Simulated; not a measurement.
# Mo2HO6: bonding charge in real space, part 2 of 2

For Mo2HO6 at its listed geometry, this session asks how the density differs from that of free atoms, which states sit where and how the functional moves the density.

DFT r2SCAN, scalar-relativistic, plane waves, PAW. Earlier steps stand in the parts before.

## 5. The same cell with PBEsol

File input.yaml:

```yaml
crystal:
  lattice:
    - [3.811558, 0.0, 0.0]
    - [0.032279, 3.850244, 0.0]
    - [0.155825, 1.825242, 7.944813]
  atoms:
    - { symbol: H, position: [0.612018, 0.975599, 0.468892] }
    - { symbol: Mo, position: [0.742898, 0.914469, 0.177295], spin: 0.13 }
    - { symbol: Mo, position: [0.250797, 0.093062, 0.813809], spin: -0.01 }
    - { symbol: O, position: [0.748013, 0.054478, 0.883384] }
    - { symbol: O, position: [0.24432, 0.939935, 0.11701], spin: -0.01 }
    - { symbol: O, position: [0.746577, 0.411592, 0.175174], spin: -0.02 }
    - { symbol: O, position: [0.246466, 0.574933, 0.839776] }
    - { symbol: O, position: [0.706049, 0.787498, 0.415385] }
    - { symbol: O, position: [0.271279, 0.18549, 0.59833] }
magnetization:
  spin_polarized: true
basis:
  ecutwfc: 420
  fft_grid_basis: typed
kpoints:
  mp_grid: { grid: [8, 8, 4] }
hamiltonian:
  xc: pbesol
  pseudopotentials: { kind: paw }
scf:
  occupations: { method: gaussian, width: 0.05 }
output:
  forces: true
  stress: true
  eigenvalues: true
  bader: true
  write_density: true
  volumetric_format: npy
  populations: true
```

Started as:

```console
$ dft run input.yaml --threads 2 --pin off --max-ram 4096MiB --backend cpu --events-out ev --progress --plain --runs-dir out
```

The log of the run:

```text
Warning: RAYON_NUM_THREADS=2 ignored (pool sized by the plan → 2); use --threads N
Engine: dft, aarch64-unknown-linux-gnu
Pseudopotentials: kind: paw
Pseudopotential: H, paw, valence charge 1, recommended cutoff 420 eV (normal), H.paw
Pseudopotential: Mo, paw, valence charge 14, recommended cutoff 420 eV (normal), Mo.paw
Pseudopotential: O, paw, valence charge 6, recommended cutoff 420 eV (normal), O.paw
Functional definition: PBEsol
  exchange = pbesol_x
  correlation = pbesol_c
Crystal: 9 atoms, lattice volume = 116.594 Å³
Basis set: ecut = 420 eV, 2289 PW (Γ), exchange–correlation on 54×54×120 points (8 copies of the dense FFT grid, shifted against one another)
Bands: 42, of which v1, the nominal top of the filled ones, is band 33 counted from 1 (32 counted from 0)
Symmetry: 1 space group operations
Space group: P1 (ITA 1), of the structure as read, at distance tolerance 4.9e-5 Å
Magnetic group: BNS 1.1 (UNI 1), of the structure as read, at distance tolerance 4.9e-5 Å
k-points: 132 of 256 (time reversal used)
Non-local potential: H, projectors of the file, l = 0: 2, l = 1: 1
Non-local potential: Mo, projectors of the file, l = 0: 3, l = 1: 2, l = 2: 2, l = 3: 1
Non-local potential: O, projectors of the file, l = 0: 2, l = 1: 2, l = 2: 1
PAW form: soft (Blöchl's): semilocal exchange-correlation on the pseudo side does not see the compensation charge
PAW frozen core: Mo, regenerated for the run's functional, and the local potential with it (the file was generated under x = pbe(κ = 0.804, μ = 0.2195149727645171), c = pbe(β = 0.06672455060314922))
PAW frozen core: O, regenerated for the run's functional, and the local potential with it (the file was generated under x = pbe(κ = 0.804, μ = 0.2195149727645171), c = pbe(β = 0.06672455060314922))
PAW one-centre angular grid: H, 110 points (default); XC on 64 Gauss nodes
PAW one-centre angular grid: Mo, 590 points (default); XC on 64 Gauss nodes
PAW one-centre angular grid: O, 110 points (default); XC on 64 Gauss nodes
Initial density: superposition of atomic densities (chi_scale 0.1, normalization cell, long waves kept (reshape's long-wave potential 0.33 eV rms))
Starting moments: Σ|m| = 0.17 μB on 4 of 9 sites
Initial wavefunctions: pseudopotential atomic-orbital guess
Functional: x = pbesol(κ = 0.804, μ = 0.12345679012345678), c = pbesol(β = 0.046)
SCF iter   1: F=—  HF=-13174.065528 eV  |F-HF|=—  |Δ(HF+E_count)|=         —  Δρ=4.03e-2 (↑4.03e-2 ↓3.99e-2)  dr2=7.68e0  dr2_m=1.94e-3  M=0.037 μB ∫|m|=0.051 μB  β_m=0.30  ethr=3.10e-3  ⟨swp⟩=6.3  Hψ=41421  notcnv=0
Mixer restart at iter 1: flushing history
preconditioner: auto → Kerker (q_TF=auto, 2.475 Å⁻¹)  [metal: Δε(μ)=0.003 eV  Ē_g=11.357 eV  σ=0.050 eV  W_gap=0.03  n_scr=32 (ndim 8)  ℏωp=24.1 eV  f_vac=0.088  D(μ)=2.21/eV (n_scr^D=14)]
spin=Collinear: Kerker preconditioning applied to the charge; magnetization (m = ρ↑ − ρ↓) channel mixes plain (no charge-response kernel on spin).
SCF iter   2: F=—  HF=-13174.226992 eV  |F-HF|=—  |Δ(HF+E_count)|=   1.61e-1  Δρ=2.44e-2 (↑2.44e-2 ↓2.40e-2)  dr2=2.62e0  dr2_m=9.20e-4  M=0.040 μB ∫|m|=0.052 μB  β_m=0.46  ethr=3.10e-3  ⟨swp⟩=2.1  Hψ=20013  notcnv=0  defer=867
SCF iter   3: F=—  HF=-13175.826312 eV  |F-HF|=—  |Δ(HF+E_count)|=    1.60e0  Δρ=1.22e-2 (↑1.22e-2 ↓1.20e-2)  dr2=8.49e-1  dr2_m=1.25e-4  M=0.044 μB ∫|m|=0.053 μB  β_m=0.73  ethr=3.10e-3  ⟨swp⟩=2.0  Hψ=17757  notcnv=0  defer=867
SCF iter   4: F=—  HF=-13176.108216 eV  |F-HF|=—  |Δ(HF+E_count)|=   2.82e-1  Δρ=5.42e-3 (↑5.40e-3 ↓5.42e-3)  dr2=2.27e-1  dr2_m=1.19e-5  M=0.041 μB ∫|m|=0.047 μB  β_m=0.77  ethr=1.31e-3  ⟨swp⟩=2.1  Hψ=20500  notcnv=0  defer=840
SCF iter   5: F=—  HF=-13176.095116 eV  |F-HF|=—  |Δ(HF+E_count)|=   1.31e-2  Δρ=3.95e-3 (↑3.95e-3 ↓3.93e-3)  dr2=2.48e-1  dr2_m=3.98e-6  M=0.045 μB ∫|m|=0.051 μB  β_m=0.71  ethr=3.50e-4  ⟨swp⟩=2.0  Hψ=18168  notcnv=0  defer=840
SCF iter   6: F=—  HF=-13176.085156 eV  |F-HF|=—  |Δ(HF+E_count)|=   9.96e-3  Δρ=1.43e-3 (↑1.43e-3 ↓1.42e-3)  dr2=5.75e-2  dr2_m=4.70e-7  M=0.044 μB ∫|m|=0.050 μB  β_m=0.86  ethr=3.50e-4  ⟨swp⟩=2.0  Hψ=12780  notcnv=0  defer=840
SCF iter   7: F=—  HF=-13176.081565 eV  |F-HF|=—  |Δ(HF+E_count)|=   3.59e-3  Δρ=1.59e-3 (↑1.54e-3 ↓1.59e-3)  dr2=2.20e-2  dr2_m=1.48e-5  M=0.048 μB ∫|m|=0.054 μB  β_m=0.82  ethr=8.85e-5  ⟨swp⟩=2.4  Hψ=19350  notcnv=0  defer=836
SCF iter   8: F=—  HF=-13176.082066 eV  |F-HF|=—  |Δ(HF+E_count)|=   5.02e-4  Δρ=1.10e-3 (↑1.05e-3 ↓1.10e-3)  dr2=6.82e-3  dr2_m=2.00e-5  M=0.054 μB ∫|m|=0.060 μB  β_m=0.74  ethr=3.38e-5  ⟨swp⟩=2.0  Hψ=16803  notcnv=0  defer=836
SCF iter   9: F=—  HF=-13176.082362 eV  |F-HF|=—  |Δ(HF+E_count)|=   2.96e-4  Δρ=3.26e-4 (↑2.69e-4 ↓3.26e-4)  dr2=8.25e-4  dr2_m=1.12e-5  M=0.057 μB ∫|m|=0.063 μB  β_m=0.87  ethr=1.05e-5  ⟨swp⟩=2.2  Hψ=16412  notcnv=0  defer=832
SCF iter  10: F=—  HF=-13176.082654 eV  |F-HF|=—  |Δ(HF+E_count)|=   2.92e-4  Δρ=1.84e-4 (↑1.84e-4 ↓1.65e-4)  dr2=1.81e-4  dr2_m=2.19e-6  M=0.061 μB ∫|m|=0.068 μB  β_m=0.93  ethr=1.27e-6  ⟨swp⟩=2.0  Hψ=15928  notcnv=0  defer=832
SCF iter  11: F=—  HF=-13176.082733 eV  |F-HF|=—  |Δ(HF+E_count)|=   7.90e-5  Δρ=1.63e-4 (↑1.63e-4 ↓1.59e-4)  dr2=1.01e-4  dr2_m=5.01e-7  M=0.062 μB ∫|m|=0.070 μB  β_m=0.82  ethr=2.79e-7  ⟨swp⟩=2.0  Hψ=17559  notcnv=0  defer=832
SCF iter  12: F=—  HF=-13176.082731 eV  |F-HF|=—  |Δ(HF+E_count)|=   2.14e-6  Δρ=5.46e-5 (↑4.40e-5 ↓5.46e-5)  dr2=1.14e-5  dr2_m=7.66e-7  M=0.063 μB ∫|m|=0.071 μB  β_m=0.91  ethr=1.56e-7  ⟨swp⟩=2.0  Hψ=17247  notcnv=0  defer=832
SCF iter  13: F=—  HF=-13176.082990 eV  |F-HF|=—  |Δ(HF+E_count)|=   2.59e-4  Δρ=3.42e-5 (↑2.75e-5 ↓3.42e-5)  dr2=3.57e-6  dr2_m=3.19e-7  M=0.065 μB ∫|m|=0.073 μB  β_m=0.95  ethr=1.76e-8  ⟨swp⟩=2.0  Hψ=17600  notcnv=0  defer=832
SCF iter  14: F=—  HF=-13176.082992 eV  |F-HF|=—  |Δ(HF+E_count)|=   2.21e-6  Δρ=2.38e-5 (↑2.33e-5 ↓2.38e-5)  dr2=1.66e-6  dr2_m=2.13e-7  M=0.065 μB ∫|m|=0.074 μB  β_m=0.95  ethr=5.50e-9  ⟨swp⟩=2.0  Hψ=17070  notcnv=0  defer=832
SCF iter  15: F=—  HF=-13176.082992 eV  |F-HF|=—  |Δ(HF+E_count)|=   4.84e-7  Δρ=1.93e-5 (↑1.93e-5 ↓1.76e-5)  dr2=1.53e-6  dr2_m=4.47e-8  M=0.066 μB ∫|m|=0.074 μB  β_m=0.84  ethr=2.56e-9  ⟨swp⟩=2.0  Hψ=16959  notcnv=0  defer=832
SCF iter  16: F=—  HF=-13176.082992 eV  |F-HF|=—  |Δ(HF+E_count)|=   2.98e-8  Δρ=9.06e-6 (↑9.06e-6 ↓7.66e-6)  dr2=1.78e-7  dr2_m=3.43e-8  M=0.066 μB ∫|m|=0.074 μB  β_m=0.88  ethr=2.36e-9  ⟨swp⟩=2.0  Hψ=16079  notcnv=0  defer=832
SCF iter  17: F=—  HF=-13176.082992 eV  |F-HF|=—  |Δ(HF+E_count)|=   7.26e-8  Δρ=7.99e-6 (↑7.88e-6 ↓7.99e-6)  dr2=2.13e-7  dr2_m=1.80e-8  M=0.066 μB ∫|m|=0.075 μB  β_m=0.75  ethr=2.73e-10  ⟨swp⟩=2.0  Hψ=18100  notcnv=0  defer=832
SCF iter  18: F=—  HF=-13176.082992 eV  |F-HF|=—  |Δ(HF+E_count)|=   1.17e-8  Δρ=3.72e-6 (↑2.70e-6 ↓3.72e-6)  dr2=5.11e-8  dr2_m=6.19e-9  M=0.066 μB ∫|m|=0.075 μB  β_m=0.78  ethr=2.73e-10  ⟨swp⟩=2.0  Hψ=16574  notcnv=0  defer=832
SCF iter  19: F=—  HF=-13176.082992 eV  |F-HF|=—  |Δ(HF+E_count)|=   5.27e-9  Δρ=2.04e-6 (↑1.36e-6 ↓2.04e-6)  dr2=1.75e-8  dr2_m=1.75e-9  M=0.067 μB ∫|m|=0.075 μB  β_m=0.89  ethr=7.87e-11  ⟨swp⟩=2.5  Hψ=19691  notcnv=0  defer=832
SCF iter  20: F=—  HF=-13176.082992 eV  |F-HF|=—  |Δ(HF+E_count)|=   1.10e-9  Δρ=1.04e-6 (↑1.04e-6 ↓1.01e-6)  dr2=6.74e-9  dr2_m=1.91e-11  M=0.067 μB ∫|m|=0.075 μB  β_m=0.79  ethr=2.70e-11  ⟨swp⟩=2.0  Hψ=19050  notcnv=0  defer=832
SCF iter  21: F=-13176.082992 eV  HF=-13176.082992 eV  |F-HF|=3.77e-9  |Δ(HF+E_count)|=  8.22e-10  Δρ=8.29e-7 (↑7.85e-7 ↓8.29e-7)  dr2=4.97e-9  dr2_m=2.67e-12  M=0.067 μB ∫|m|=0.075 μB  ethr=1.04e-11  ⟨swp⟩=8.0  Hψ=38267  notcnv=0
SCF 1 converged in 21 iterations: F = -13176.082992 eV  dr2 = 4.97e-9
SCF converged after 21 iterations
Magnetization: 0.0667 μB (32.5334 up, 32.4666 down)
Absolute magnetization: 0.0754 μB (∫|ρ↑−ρ↓|, with the PAW one-centre terms)
Spin contamination: 0.0016 ħ² per cell (⟨S²⟩ above its minimum at these occupations)
Per-site moments (μB) at R_I (Å): [(0.0007146185578880543, 0.40721953283796264), (0.03290497632167556, 0.7818557096087657), (0.0012170506865960826, 0.7066155981522553), (-0.00011467777358479231, 0.8181793605930334), (-0.0012356240213830451, 0.8093340083497509), (0.00011121651647260478, 0.7880727150531568), (0.00048270945300295964, 0.7894718088986636), (0.0010387278961588166, 0.40721953283796264), (-0.000271538420205989, 0.7066155981522553)]
Free energy (F): -13176.082992 eV
Harris-Foulkes:  -13176.082992 eV  (|F-HF|=3.77e-9)
Internal energy: -13176.080158 eV  (E = F + TS)
E sigma→0 (E₀):  -13176.081575 eV
Entropy (-TS):   -0.002835 eV (-0.315 meV/atom)
Fermi energy:    6.502909 eV
--- Per-component energies (eV) ---
  E_band       = -661.220799
  E_kinetic    = 1919.298953
  E_local      = -6240.186879  (includes V_loc(G=0)·N_el)
  E_nonlocal   = 573.144430
  E_hartree    = 2300.091436
  E_xc         = -800.391220
  E_vxc        = -1015.366615  (∫ρ·V_xc dr)
  E_paw        = -7197.022261  (= ΣΔE_a)
  E_vpaw       = -498.307344  (= ΣTr[D̂ρ^β])
  E_aug_tail   = 0.013358  (compensation charges beyond the density's cutoff)
  E_ewald      = -3731.658301
  E_core_change = 0.630326  (= ΣΔE_core)
  E_smearing   = -0.002835  (= −TS)
  E_closure    = -0.000000  (closes the sum)
  Σ components = -13176.082992   (vs F -13176.082992, Δ=0.00e0)
--- Forces (eV/Å), atoms counted from 1 ---
  atom   1  H     -0.03492878     0.23608694     0.15363900
  atom   2  Mo     0.02300430    -0.08039859    -0.00336926
  atom   3  Mo     0.05935817     0.01395979    -0.83779893
  atom   4  O      0.02776910     0.00436956     0.40470048
  atom   5  O     -0.11833583     0.03880323     0.27302157
  atom   6  O     -0.07107927    -0.02359495     0.24014577
  atom   7  O      0.04397042    -0.09583480    -0.02625031
  atom   8  O      0.02219118    -0.05188691    -1.60077602
  atom   9  O      0.04805508    -0.04151319     1.39666439
  max |Σ_I F_I| component: 2.33e-5 eV/Å
--- Stress (GPa, compression-positive) ---
      -10.763321      -0.417657       0.517965
       -0.417657     -12.696632       0.081287
        0.517965       0.081287     -10.559234
  P = ⅓ Tr σ = -11.3397 GPa (-113.397 kbar)
--- Band table (eV; the first three rows and the last of 264) ---
  k-point 0 ↑: bands = ["-56.4726", "-56.3714", "-30.8730", "-30.6505", "-30.6262", "-30.4132", "-30.3907", "-30.3436", "-13.2390", "-12.7630", "-12.2984", "-12.1616", "-11.7922", "-11.4218", "-1.1878", "-0.0414", "0.1314", "1.5036", "1.5134", "1.9357", "2.4007", "2.5555", "2.6977", "2.7324", "3.0285", "3.1814", "3.4333", "3.7551", "3.8840", "4.0006", "4.1036", "4.3390", "5.3634", "5.6219", "6.3603", "8.0194", "8.0350", "9.0101", "9.2277", "9.4920", "10.1040", "11.0408"]
  k-point 1 ↑: bands = ["-56.4726", "-56.3714", "-30.8729", "-30.6506", "-30.6262", "-30.4132", "-30.3907", "-30.3436", "-13.2175", "-12.7913", "-12.2998", "-12.1604", "-11.7908", "-11.4179", "-1.1028", "-0.0328", "0.0391", "1.4770", "1.5062", "1.9576", "2.3623", "2.5468", "2.6769", "2.7934", "2.9885", "3.1369", "3.4789", "3.7780", "3.8860", "4.0013", "4.1152", "4.3288", "5.3636", "5.6220", "6.3680", "8.0093", "8.0315", "9.0284", "9.2868", "9.5095", "10.1147", "11.3222"]
  k-point 2 ↑: bands = ["-56.4726", "-56.3714", "-30.8729", "-30.6506", "-30.6263", "-30.4132", "-30.3907", "-30.3436", "-13.1929", "-12.8226", "-12.3009", "-12.1593", "-11.7895", "-11.4140", "-1.0001", "-0.0827", "-0.0116", "1.4460", "1.4942", "1.9869", "2.3437", "2.5354", "2.6409", "2.8830", "2.9580", "3.0615", "3.5217", "3.7922", "3.8887", "4.0068", "4.1248", "4.3173", "5.3638", "5.6221", "6.3757", "7.9935", "8.0341", "9.0430", "9.3448", "9.5337", "10.1519", "11.4890"]
  k-point 131 ↓: bands = ["-56.4301", "-56.3663", "-30.8638", "-30.7004", "-30.5914", "-30.4601", "-30.4462", "-30.4240", "-13.0629", "-11.8101", "-11.6412", "-11.3453", "-10.9659", "-10.6817", "-1.3721", "-1.1822", "-0.8841", "-0.4461", "-0.2348", "-0.0918", "0.1100", "0.7966", "0.9289", "1.0384", "1.6353", "2.0642", "3.0837", "3.3733", "3.5245", "4.3599", "4.9208", "5.1180", "7.3659", "7.9541", "8.6083", "9.0472", "9.0583", "9.1711", "10.2644", "10.7623", "13.8994", "14.0525"]
--- Löwdin populations: 9 sites ---
  site symbol       q [e]    m [muB]
     0      H      0.5951     0.0010
     1     Mo     12.4632     0.0596
     2     Mo     12.4297     0.0028
     3      O      6.6182    -0.0002
     4      O      6.5900    -0.0015
     5      O      6.5059     0.0002
     6      O      6.5630     0.0006
     7      O      6.5174     0.0032
     8      O      6.3610    -0.0003
  spilling = 0.005483 (of n_electrons = 65.000000)
--- Bader charges: 9 sites ---
  site symbol  charge [e]  shift [e]    m [muB]
     0      H      0.6228     0.0022     0.0009
     1     Mo      2.5325     0.0049     0.0551
     2     Mo      2.5953     0.0070     0.0025
     3      O     -1.0611     0.0009     0.0008
     4      O     -1.0429     0.0012    -0.0006
     5      O     -0.9393     0.0021     0.0033
     6      O     -0.9769     0.0018     0.0007
     7      O     -0.9834     0.0005     0.0042
     8      O     -0.7470     0.0043    -0.0002
  estimated error of the sums over rays = 2.7e-4 e
```

Run time: 5.8 min. Hardware: 2 threads of Arm Neoverse N1, shared host; peak memory 1 GiB.

Density with PBEsol less that of the base run, valid outside the PAW spheres.

The difference in a lattice plane of the grid's cell (edges 3.81 and 8.15 Å, at 0.940 of the third edge), which holds H and Mo and O.

Values in 10⁻³ e/Å³, 12 rows by 6 columns:
```
  6.01  10.92  11.41   5.28 -27.73 -27.23
 11.90  -0.09  -1.09  11.81 -15.56 -15.77
  8.90  15.17  16.03   9.47   1.34   1.02
  1.58   1.48   0.47   1.64   0.72   0.46
  0.34  -1.03  -1.12   2.88   1.50   0.44
  0.65   0.60   2.41   4.41   0.33   0.09
 -0.43   0.19   0.66  -2.53 -16.05 -10.78
  2.27   0.75   1.24   2.23  -7.20  -2.65
 11.47  -0.17   1.15  13.75   2.99   8.77
  9.10 -27.16 -26.54  11.08  39.31  26.70
  4.76 -26.31 -26.42   7.04  11.10   8.14
  7.35  -0.12   0.09   7.28   0.10   0.80
```
Columns run along the first of these edges and rows up along the second, over one cell in 6 and 12 even steps from the bottom left corner. Atoms in the plane (fractional): H at (0.61, 0.47), Mo at (0.74, 0.18), O at (0.24, 0.12).

How does the change of level move the electrons?

PBEsol has more density at the edge of the Mo core regions (up to 0.02 e/Å³) and less at the edge of the O core regions (by 0.03 e/Å³). Bader charges are H +0.63, Mo +2.68 to +2.74 and O −1.12 to −0.79 e with r2SCAN and H +0.62, Mo +2.53 to +2.60 and O −1.06 to −0.75 e with PBEsol. The integrated |spin density| goes from 0.3 to 0.1 μB a cell.

## 6. Outcome

This closing draws on all 2 parts.

| quantity | value |
| --- | --- |
| gap on the mesh | none (metal) |
| pressure | -11.3 GPa |
| Bader charges | H +0.63, Mo +2.68 to +2.74, O -1.12 to -0.79 e |
| moment | 0.20 μB/cell |
| the states at the Fermi level | Mo 4d (75 %) and O 2p (20 %) |
| with PBEsol | gap none (metal), -11.3 GPa, 5.8 min against 13 min |

What this shows: H–O (0.99 Å): Δρ is +0.47 e/Å³ at the midpoint, with a peak of 0.74 e/Å³ 0.3 Å from H: charge gathers in the bond, as in covalent bonding. Mo–O (1.71 Å): Δρ is +0.12 e/Å³ at the midpoint.
